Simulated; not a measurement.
# AlB5P6: a trial structure relaxed, part 4 of 4

Where does this trial cell of AlB5P6 go when cell and atoms are let free?

DFT PBE, scalar-relativistic, plane waves, PAW. Earlier steps stand in the parts before.

## Step 5: Final relaxation

The end of the coarse run is made exact in the group found at a tolerance of 0.06 Å and reduced to its primitive cell.

File input.yaml:

```yaml
crystal:
  lattice:
    - [5.7517816993, 0.0, 0.0]
    - [-2.8758908496, 4.9811890686, 0.0]
    - [0.0, 0.0, 5.4878641862]
  atoms:
    - { symbol: Al, position: [0.0, 0.0, 0.4988639855] }
    - { symbol: B, position: [0.6666666667, 0.3333333333, 0.4994120732] }
    - { symbol: B, position: [0.3333333333, 0.6666666667, 0.4994120732] }
    - { symbol: B, position: [0.3446822849, 0.3446822849, 0.001144775] }
    - { symbol: B, position: [0.0, 0.6553177151, 0.001144775] }
    - { symbol: B, position: [0.6553177151, 0.0, 0.001144775] }
    - { symbol: P, position: [0.6666666667, 0.3333333333, 0.8682613237] }
    - { symbol: P, position: [0.3333333333, 0.6666666667, 0.8682613237] }
    - { symbol: P, position: [0.0, 0.0, 0.9176784576] }
    - { symbol: P, position: [0.3775035772, 0.3775035772, 0.3648921461] }
    - { symbol: P, position: [0.0, 0.6224964228, 0.3648921461] }
    - { symbol: P, position: [0.6224964228, 0.0, 0.3648921461] }
basis:
  ecutwfc: 420
kpoints:
  mp_grid: { grid: [6, 6, 6] }
hamiltonian:
  xc: pbe
scf:
  occupations: { method: gaussian, width: 0.02 }
output:
  forces: true
  stress: true
  eigenvalues: true
relax:
  adjacent_minimum: "off"
  f_tol: 0.01
  max_steps: 80
  cell: { stress_tol: 0.05 }
```

Run with:

```
> dft run input.yaml --threads 1 --pin off --max-ram 2560MiB --backend cpu --events-out ev --progress --plain --runs-dir out
```

What it wrote:

```text
Warning: RAYON_NUM_THREADS=1 ignored (pool sized by the plan → 1); use --threads N
Engine: dft, aarch64-unknown-linux-gnu
Pseudopotentials: kind: paw
Pseudopotential: Al, paw, valence charge 3, recommended cutoff 420 eV (normal), Al.paw
Pseudopotential: B, paw, valence charge 3, recommended cutoff 420 eV (normal), B.paw
Pseudopotential: P, paw, valence charge 5, recommended cutoff 420 eV (normal), P.paw
Functional definition: PBE
  parameter kappa = 0.804
  parameter beta = 0.06672455060314922
  exchange = pbe_x(kappa = kappa, mu = beta*pi^2/3)
  correlation = pbe_c(beta = beta)
Crystal: 12 atoms, lattice volume = 157.231 Å³
Basis set: ecut = 420 eV, 3079 PW (Γ), exchange–correlation on 80×80×80 points (8 copies of the dense FFT grid, shifted against one another)
Bands: 36, of which v1, the nominal top of the filled ones, is band 24 counted from 1 (23 counted from 0)
Symmetry: 6 space group operations
Space group: P31m (ITA 157), of the structure as read, at distance tolerance 5.4e-5 Å
k-points: 34 of 216 (time reversal used)
Non-local potential: Al, projectors of the file, l = 0: 2, l = 1: 2, l = 2: 1
Non-local potential: B, projectors of the file, l = 0: 2, l = 1: 2, l = 2: 1
Non-local potential: P, projectors of the file, l = 0: 2, l = 1: 2, l = 2: 2
PAW form: soft (Blöchl's): semilocal exchange-correlation on the pseudo side does not see the compensation charge
PAW one-centre angular grid: Al, 110 points (default); XC on 64 Gauss nodes
PAW one-centre angular grid: B, 110 points (default); XC on 64 Gauss nodes
PAW one-centre angular grid: P, 110 points (default); XC on 64 Gauss nodes
Initial density: superposition of atomic densities (neutral atoms: chi_scale 0, normalization atom), corrected by the library's trained network
Initial wavefunctions: pseudopotential atomic-orbital guess
Functional: x = pbe(κ = 0.804, μ = 0.2195149727645171), c = pbe(β = 0.06672455060314922)
SCF iter   1: F=—  HF=-5855.004780 eV  |F-HF|=—  |Δ(HF+E_count)|=         —  Δρ=2.73e-3  dr2=3.00e-2  ethr=1.77e-3  ⟨swp⟩=8.4  Hψ=7022  notcnv=0  defer=11
preconditioner: auto → Resta (q_TF=auto, 2.239 Å⁻¹)  ε∞=5.2  [insulator: Δε(μ)=1.057 eV  Ē_g=10.055 eV  σ=0.020 eV  W_gap=1.00  n_scr=26 (ndim 8)  ℏωp=20.5 eV  f_vac=0.000  D(μ)=0.00/eV (n_scr^D=0)  ε∞_Penn≈5.2]
SCF iter   2: F=—  HF=-5854.998931 eV  |F-HF|=—  |Δ(HF+E_count)|=   5.85e-3  Δρ=1.37e-3  dr2=6.81e-3  ethr=6.25e-5  ⟨swp⟩=3.1  Hψ=2203  notcnv=0  defer=183
SCF iter   3: F=—  HF=-5854.997774 eV  |F-HF|=—  |Δ(HF+E_count)|=   1.16e-3  Δρ=3.67e-4  dr2=2.50e-4  ethr=1.42e-5  ⟨swp⟩=2.3  Hψ=1798  notcnv=0  defer=183
SCF iter   4: F=—  HF=-5854.997812 eV  |F-HF|=—  |Δ(HF+E_count)|=   3.78e-5  Δρ=1.03e-4  dr2=2.37e-5  ethr=5.20e-7  ⟨swp⟩=2.4  Hψ=1744  notcnv=0  defer=183
SCF iter   5: F=—  HF=-5854.997776 eV  |F-HF|=—  |Δ(HF+E_count)|=   3.57e-5  Δρ=2.13e-5  dr2=7.76e-7  ethr=4.93e-8  ⟨swp⟩=2.2  Hψ=1760  notcnv=0  defer=183
SCF iter   6: F=-5854.997777 eV  HF=-5854.997777 eV  |F-HF|=3.74e-9  |Δ(HF+E_count)|=   7.84e-7  Δρ=4.98e-6  dr2=4.69e-8  ethr=2.08e-10  ⟨swp⟩=12.6  Hψ=7242  notcnv=0
SCF 1 converged in 6 iterations: F = -5854.997777 eV  dr2 = 4.69e-8
relax step   1: F+E_penalty+E_count = -5854.99777693 eV  Δ(F+E_penalty+E_count) = +0.000e0 eV  max|allowed force component| = 2.016e-2 eV/Å  Δτ_max = 0.0000 Å  P = -0.001 GPa  Ω = 157.231 Å³  (6 SCF iters, dr2 threshold 1.00e-7 eV, accepted)
Crystal: 12 atoms, lattice volume = 157.233 Å³
Initial density: handed on by an earlier stage of this run
Initial wavefunctions: those handed on with the density
iter 1 solved again at ethr=3.08e-8 eV; its pass at ethr=3.10e-3 eV (dr2=1.48e-5 eV) is discarded
SCF iter   1: F=—  HF=-5854.997863 eV  |F-HF|=—  |Δ(HF+E_count)|=         —  Δρ=1.18e-4  dr2=1.51e-5  ethr=3.08e-8  ⟨swp⟩=3.4  Hψ=5720  notcnv=0
preconditioner: auto → Resta (q_TF=auto, 2.239 Å⁻¹)  ε∞=5.2  [insulator: Δε(μ)=1.046 eV  Ē_g=10.053 eV  σ=0.020 eV  W_gap=1.00  n_scr=26 (ndim 8)  ℏωp=20.5 eV  f_vac=0.000  D(μ)=0.00/eV (n_scr^D=0)  ε∞_Penn≈5.2]
SCF iter   2: F=—  HF=-5854.997818 eV  |F-HF|=—  |Δ(HF+E_count)|=   4.41e-5  Δρ=6.51e-5  dr2=4.14e-6  ethr=3.08e-8  ⟨swp⟩=1.2  Hψ=1231  notcnv=0
SCF iter   3: F=—  HF=-5854.997818 eV  |F-HF|=—  |Δ(HF+E_count)|=   3.90e-7  Δρ=5.86e-6  dr2=4.47e-8  ethr=8.62e-9  ⟨swp⟩=2.5  Hψ=1984  notcnv=0
SCF iter   4: F=-5854.997818 eV  HF=-5854.997818 eV  |F-HF|=1.48e-9  |Δ(HF+E_count)|=   1.01e-8  Δρ=1.36e-6  dr2=3.19e-9  ethr=5.29e-11  ⟨swp⟩=8.7  Hψ=6132  notcnv=0
SCF 2 converged in 4 iterations: F = -5854.997818 eV  dr2 = 3.19e-9
relax step   2: F+E_penalty+E_count = -5854.99781809 eV  Δ(F+E_penalty+E_count) = -4.116e-5 eV  max|allowed force component| = 9.065e-3 eV/Å  Δτ_max = 0.0022 Å  P = +0.003 GPa  Ω = 157.233 Å³  energy of the carried Pulay correction = -1.003e-6 eV  (4 SCF iters, dr2 threshold 2.54e-8 eV, accepted)
Initial wavefunctions: pseudopotential atomic-orbital guess (no wavefunctions were taken with the density)
iter 1 solved again at ethr=2.90e-7 eV; its pass at ethr=3.10e-3 eV (dr2=1.39e-4 eV) is discarded
SCF iter   1: F=—  HF=-5854.997871 eV  |F-HF|=—  |Δ(HF+E_count)|=         —  Δρ=2.50e-6  dr2=7.81e-9  ethr=2.90e-7  ⟨swp⟩=4.0  Hψ=11004  notcnv=0
eigensolver tolerance schedule: the retry pair's looser diagonalisation over-reported the residual by 17825.88 of it (diagonalisation noise at an unbounded share of the residual, at the tolerance the schedule requests for it); recorded, not acted on — ethr = c·dr2/N_el stays at c = 1.0e-1
SCF iter   2: F=—  HF=-5854.997827 eV  |F-HF|=—  |Δ(HF+E_count)|=   4.43e-5  Δρ=1.34e-6  dr2=2.99e-9  ethr=1.63e-11  ⟨swp⟩=4.1  Hψ=2868  notcnv=0
SCF iter   3: F=—  HF=-5854.997827 eV  |F-HF|=—  |Δ(HF+E_count)|=  2.50e-10  Δρ=9.10e-7  dr2=1.39e-9  ethr=6.22e-12  ⟨swp⟩=1.0  Hψ=1224  notcnv=0
SCF iter   4: F=-5854.997827 eV  HF=-5854.997827 eV  |F-HF|=4.18e-11  |Δ(HF+E_count)|=  5.68e-10  Δρ=2.45e-7  dr2=1.03e-10  ethr=1.00e-12  ⟨swp⟩=5.4  Hψ=6165  notcnv=0
SCF 3 converged in 4 iterations: F = -5854.997827 eV  dr2 = 1.03e-10
relax step   3: F+E_penalty+E_count = -5854.99782692 eV  Δ(F+E_penalty+E_count) = -8.836e-6 eV  max|allowed force component| = 9.073e-3 eV/Å  Δτ_max = 0.0000 Å  P = +0.003 GPa  Ω = 157.233 Å³  stress off target by 2.01e-2 GPa  SCF on the basis re-selected at this cell (its energy is not comparable with the rows above)  (4 SCF iters)
basis re-selected at this cell: Δ(F+E_penalty+E_count) = -8.836e-6 eV, ΔP = -0.000 GPa vs the last step (what re-selecting the basis moved, of the pressure what is left beyond the Pulay correction that the steps carried, after the strain that the cell walked since its last selection, with what the two solves' SCF thresholds leave and, on support functions, any second-order correction that the steps lacked; it is no measure of the basis error at this ecutwfc). This SCF's stress stands 2.01e-2 GPa from its target on what of the cell is left free (relax.cell.stress_tol is 5.00e-2 GPa) and its largest allowed force component is 9.07e-3 eV/Å (relax.f_tol is 1.00e-2 eV/Å): within both
SCF converged after 4 iterations
Free energy (F): -5854.997827 eV
Harris-Foulkes:  -5854.997827 eV  (|F-HF|=4.18e-11)
Internal energy: -5854.997827 eV  (E = F + TS)
E sigma→0 (E₀):  -5854.997827 eV
Fermi energy:    9.195450 eV
--- Per-component energies (eV) ---
  E_band       = 106.182810
  E_kinetic    = 694.463640
  E_local      = -461.252115  (includes V_loc(G=0)·N_el)
  E_nonlocal   = 270.301913
  E_hartree    = 127.299090
  E_xc         = -573.383403
  E_vxc        = -589.528939  (∫ρ·V_xc dr)
  E_paw        = -4276.731152  (= ΣΔE_a)
  E_vpaw       = -62.399938  (= ΣTr[D̂ρ^β])
  E_aug_tail   = 0.000001  (compensation charges beyond the density's cutoff)
  E_ewald      = -1635.695800
  E_smearing   = -0.000000  (= −TS)
  E_closure    = 0.000000  (closes the sum)
  Σ components = -5854.997827   (vs F -5854.997827, Δ=0.00e0)
--- Forces (eV/Å), atoms counted from 1 ---
  atom   1  Al    -0.00000000     0.00000000     0.00363017
  atom   2  B      0.00000000     0.00000000     0.00238480
  atom   3  B      0.00000000    -0.00000000     0.00238480
  atom   4  B     -0.00453634    -0.00785717     0.00452204
  atom   5  B     -0.00453634     0.00785717     0.00452204
  atom   6  B      0.00907268    -0.00000000     0.00452204
  atom   7  P      0.00000000    -0.00000000    -0.00369358
  atom   8  P      0.00000000     0.00000000    -0.00369358
  atom   9  P      0.00000000    -0.00000000    -0.00646923
  atom  10  P      0.00125467     0.00217316    -0.00270437
  atom  11  P      0.00125467    -0.00217316    -0.00270437
  atom  12  P     -0.00250934     0.00000000    -0.00270437
  max |Σ_I F_I| component: 3.60e-6 eV/Å
--- Stress (GPa, compression-positive) ---
       -0.006098       0.000000       0.000000
        0.000000      -0.006098      -0.000000
        0.000000      -0.000000       0.020126
  P = ⅓ Tr σ = 0.0026 GPa (0.026 kbar)
--- Band table (eV; the first three rows and the last of 34) ---
  k-point 0: bands = ["-6.4089", "-3.5498", "-2.7414", "-2.4914", "-2.4914", "-2.2537", "-0.0677", "0.7833", "1.2697", "1.2697", "1.8684", "1.8684", "3.4476", "3.5517", "3.8978", "3.8978", "4.2588", "4.2588", "4.6137", "6.6323", "6.6323", "8.1897", "8.6726", "8.6726", "9.8226", "9.8226", "11.0924", "11.3761", "11.3761", "11.7540", "14.1387", "14.1387", "14.5379", "14.9470", "15.0403", "15.2109"]
  k-point 1: bands = ["-6.2980", "-3.9484", "-2.6800", "-2.4409", "-2.4409", "-2.2038", "0.4506", "0.5111", "0.9967", "0.9967", "1.9121", "1.9121", "2.8918", "3.9115", "3.9115", "4.0367", "4.4655", "4.4655", "5.3385", "6.7150", "6.7150", "7.3452", "8.4870", "8.4870", "10.3069", "10.3069", "11.1708", "11.5702", "11.5702", "12.0220", "13.4200", "13.7284", "13.7284", "14.0125", "14.0125", "14.4569"]
  k-point 2: bands = ["-5.9723", "-4.6931", "-2.5366", "-2.3275", "-2.3275", "-2.1180", "-0.0860", "0.5141", "0.5141", "1.6895", "2.1805", "2.1805", "2.4324", "3.3506", "3.3506", "4.9476", "5.3442", "5.3442", "5.4008", "6.6711", "6.9197", "6.9197", "8.0985", "8.0985", "11.3810", "11.4805", "11.4805", "11.7380", "11.9935", "12.0305", "12.0305", "12.2706", "12.2706", "13.2666", "13.3771", "13.3771"]
  k-point 33: bands = ["-4.9471", "-4.9471", "-4.2103", "-2.7116", "-2.7116", "-2.1365", "0.5718", "0.5718", "1.5689", "2.3933", "2.3933", "2.9461", "3.2156", "3.2156", "3.6584", "4.7635", "5.1434", "5.1434", "6.1133", "6.1133", "6.5072", "6.7000", "7.3063", "7.3063", "10.1407", "10.1407", "10.1496", "11.7473", "11.7473", "12.1505", "12.2704", "12.2704", "12.8702", "13.1392", "13.4129", "13.4129"]
--- Relaxed structure (2 steps of the walk, 2 accepted, 1 SCFs on fresh bases) ---
  F+E_penalty+E_count = -5854.99782692 eV   max|allowed force component| = 9.073e-3 eV/Å   (the final SCF, on the basis selected at the relaxed cell)
  cell:  # Å, volume = 157.2328 Å³
    - [5.752286854753634, -2.8870002018786407e-11, -2.736541413482092e-34]
    - [-2.8761434273518147, 4.981626546086369, 1.18312114558973e-34]
    - [-2.6109766333724962e-34, -2.0398254948222628e-35, 5.486956762470519]
  atoms:
    - { symbol: Al, position: [-2.520802548840583e-22, -5.041605097724101e-22, 0.4991332562663657] }
    - { symbol: B, position: [0.6666666666666666, 0.33333333333333326, 0.49922860250102485] }
    - { symbol: B, position: [0.33333333333333326, 0.6666666666666666, 0.49922860250102485] }
    - { symbol: B, position: [0.3446782033872462, 0.3446782033872462, 0.00112151968288473] }
    - { symbol: B, position: [5.320218620364083e-38, 0.6553217966127538, 0.00112151968288473] }
    - { symbol: B, position: [0.6553217966127538, -3.6038740637029557e-22, 0.00112151968288473] }
    - { symbol: P, position: [0.6666666666666666, 0.33333333333333326, 0.8681037662181444] }
    - { symbol: P, position: [0.33333333333333326, 0.6666666666666666, 0.8681037662181444] }
    - { symbol: P, position: [-2.5208025488382503e-22, -5.041605097723005e-22, 0.9180754783739853] }
    - { symbol: P, position: [0.3773609062224397, 0.3773609062224397, 0.36492065635755194] }
    - { symbol: P, position: [1.731095495279394e-35, 0.6226390937775602, 0.36492065635755194] }
    - { symbol: P, position: [0.6226390937775601, 3.720435040342259e-21, 0.36492065635755194] }
```

Wall time 58 s (1 thread of Arm Neoverse V2, shared host); peak memory 0.44 GiB.

Relaxation path:

| step | E - E(step 1) (eV/cell) | largest force component (eV/Å) | pressure (GPa) | volume (Å³) |
| --- | --- | --- | --- | --- |
| 1 | 0.0000 | 0.0202 | 0.00 | 157.23 |
| 2 | 0.0000 | 0.0091 | 0.00 | 157.23 |
| 3 | -0.0001 | 0.0091 | 0.00 | 157.23 |

Step 1 is the start. Step 3 repeats the geometry before it on a plane-wave basis chosen anew for that cell, so its energy need not be comparable with the rows above.

|  | before | after | change |
| --- | --- | --- | --- |
| a (Å) | 5.752 | 5.752 | 0.0 % |
| b (Å) | 5.752 | 5.752 | 0.0 % |
| c (Å) | 5.488 | 5.487 | 0.0 % |
| volume (Å³/atom) | 13.10 | 13.10 | 0.0 % |
| shortest distance (Å) | 1.949 | 1.949 | 0.0 % |
| space group (0.01 Å) | P31m | P31m | same |

Forces and stress were held to the start's 6 operations: a distortion of lower symmetry was not tested.

## Step 6: Results

What follows sums up all 4 parts. Changes of volume or cell count from the first structure of part 1.

```
                              quantity                                                                       value
symmetry at the end (tolerance 0.02 Å)                                                  space group P31m (No. 157)
                     conventional cell  a = 5.752 Å, b = 5.752 Å, c = 5.487 Å, α = 90.00°, β = 90.00°, γ = 120.00°
                                volume                                                               13.10 Å³/atom
     energy over the elements, black P                                                               -0.32 eV/atom
                       gap on the mesh                                                                     1.05 eV
```

**Reading.** The space group P31m (No. 157) is kept, and the volume per atom shrinks by 9.8 % from the first guess. A negative formation energy is needed for stability but isn't enough; other structures and compounds were not set against it here. No finished test with a distortion of lower symmetry is shown, so the end may be a saddle point.
